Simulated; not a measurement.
**Ni (Im-3m): projected density of states from a Python script**

The task is a projected density of states, for Ni (Im-3m).

This is Ni in the bcc structure; at room conditions it is fcc.

Computed with the Python package of the program. Level of theory: DFT r2SCAN, plane waves, PAW.

### Step 1. The system

Symmetry: Im-3m, No. 229, cubic system. Conventional cell: a = 2.767 Å, b = 2.767 Å, c = 2.767 Å, α = 90.00°, β = 90.00°, γ = 90.00°. Around Ni (site symmetry m-3m) lie 8 Ni at 2.40 Å.

The script reads ni.cif:

```cif
data_Ni
_cell_length_a 2.396665
_cell_length_b 2.396665
_cell_length_c 2.396665
_cell_angle_alpha 109.47122
_cell_angle_beta 109.47122
_cell_angle_gamma 109.47122
_symmetry_space_group_name_H-M 'P 1'
_symmetry_Int_Tables_number 1
loop_
_symmetry_equiv_pos_as_xyz
'x, y, z'
loop_
_atom_site_label
_atom_site_type_symbol
_atom_site_fract_x
_atom_site_fract_y
_atom_site_fract_z
Ni1 Ni    0.000000    0.000000    0.000000
```

### Step 2. The script

Contents of run_pdos.py:

```python
import warnings

import dft as az
from ase.io import read
import numpy as np


def main() -> None:
    atoms = read("ni.cif")
    xtal = az.Crystal.from_ase(atoms).moments(Ni=1.5)

    model = (
        xtal.calculation()
        .functional(az.Functional.R2SCAN)
        .basis(550)
        .kpoints(15, 15, 15)
        .occupations(az.OccupationsMethod.FERMI_DIRAC)
        .spin("collinear")
        .scf(extra_bands=8)
        .density_of_states(projected=True, method="smearing", broadening_width=0.15, energy_step=0.1)
    )
    with warnings.catch_warnings(record=True) as caught:
        warnings.simplefilter("always")
        done = model.run(threads=1)
    print("warnings raised:", sorted(w.category.__name__ for w in caught) or "none")
    r = done.report

    dos = done.density_of_states()
    energy = np.asarray(dos.energies_ev) - dos.fermi_ev
    curves = {}
    for site in done.projected_density_of_states().sites:
        for shell in site.shells:
            weight = sum(np.sum(curve.g_bin_mean_per_ev, axis=0) for curve in shell.curves)
            name = f"{site.species} {shell.label}"
            curves[name] = curves.get(name, 0) + weight

    print("E-EF   " + " ".join(f"{name:>8s}" for name in curves))
    for e in np.arange(-10, 4 + 0.1, 0.5):
        print(f"{e:5.1f}  " + " ".join(f"{np.interp(e, energy, g):8.3f}" for g in curves.values()))


if __name__ == "__main__":
    main()
```

### Step 3. The calls as engine input

The package turns the script's settings into the engine's input:

```yaml
crystal:
  lattice:
    - [2.396665, 0.0, 0.0]
    - [-0.7988883083106604, 2.2595974404901265, 0.0]
    - [-0.7988883083106604, -1.1297986671639588, 1.956868816437135]
  atoms:
    - { symbol: Ni, position: [0.0, 0.0, 0.0] }
basis:
  ecutwfc: 550.0
kpoints:
  mp_grid:
    grid: [15, 15, 15]
hamiltonian:
  xc: r2scan
magnetization:
  spin_polarized: true
  per_species:
    Ni: 1.5
scf:
  n_extra_bands: 8
  occupations:
    method: fermi_dirac
output:
  dos:
    de: 0.1
    method:
      smearing:
        sigma: 0.15
    projected: true
```

### Step 4. Running it

On the command line:

```console
$ python run_pdos.py
```

Standard output:

```text
warnings raised: none
E-EF      Ni 3S    Ni 4S    Ni 3P    Ni 3D
-10.0     0.000    0.000    0.000    0.000
 -9.5     0.000    0.020    0.000    0.000
 -9.0     0.001    0.052    0.000    0.000
 -8.5     0.001    0.069    0.000    0.001
 -8.0     0.001    0.079    0.001    0.002
 -7.5     0.001    0.104    0.001    0.004
 -7.0     0.001    0.098    0.001    0.007
 -6.5     0.001    0.152    0.002    0.019
 -6.0     0.000    0.121    0.001    0.030
 -5.5     0.000    0.238    0.003    0.108
 -5.0     0.000    0.174    0.001    0.315
 -4.5     0.000    0.254    0.002    0.821
 -4.0     0.000    0.118    0.002    1.055
 -3.5     0.000    0.041    0.001    1.793
 -3.0     0.000    0.068    0.002    1.926
 -2.5     0.000    0.053    0.002    1.621
 -2.0     0.000    0.056    0.001    1.641
 -1.5     0.000    0.016    0.000    2.068
 -1.0     0.000    0.029    0.001    2.846
 -0.5     0.000    0.045    0.001    2.760
  0.0     0.000    0.062    0.000    1.017
  0.5     0.000    0.079    0.000    0.702
  1.0     0.000    0.063    0.000    0.182
  1.5     0.000    0.092    0.000    0.164
  2.0     0.000    0.139    0.000    0.144
  2.5     0.000    0.068    0.000    0.068
  3.0     0.000    0.082    0.000    0.072
  3.5     0.000    0.066    0.000    0.046
  4.0     0.000    0.035    0.000    0.026
```

It took 16 s on 1 thread of Arm Neoverse V1, shared host; peak memory 0.45 GiB.

### Step 5. The run's own record

From the engine's report, whether the script printed it or not:

```tsv
item	value
SCF cycles in all	16
k-points solved	120
plane waves	321
bands	17
valence electrons	18
free energy (eV)	-5845.19195
Fermi level (eV)	18.517
```

### Step 6. Outcome

```
              quantity                    value
           free energy            -5845.1919 eV
       gap on the mesh                     none
moment, net / absolute  0.66 / 0.78 μB per cell
```

**Reading.** Filled and empty levels meet on the mesh: no gap at this level. Notes:
- r2SCAN tends to overestimate the moments of itinerant magnets.
- This isn't the structure that Ni takes at ambient conditions.
- Curves are summed over the cell's atoms. Only shells that the potentials hold have channels, so projections don't add up to the total, least of all where a shell is missing (p of most metals); heights and places of peaks move with the mesh.
- The density of states is complete only as far up as bands were computed.
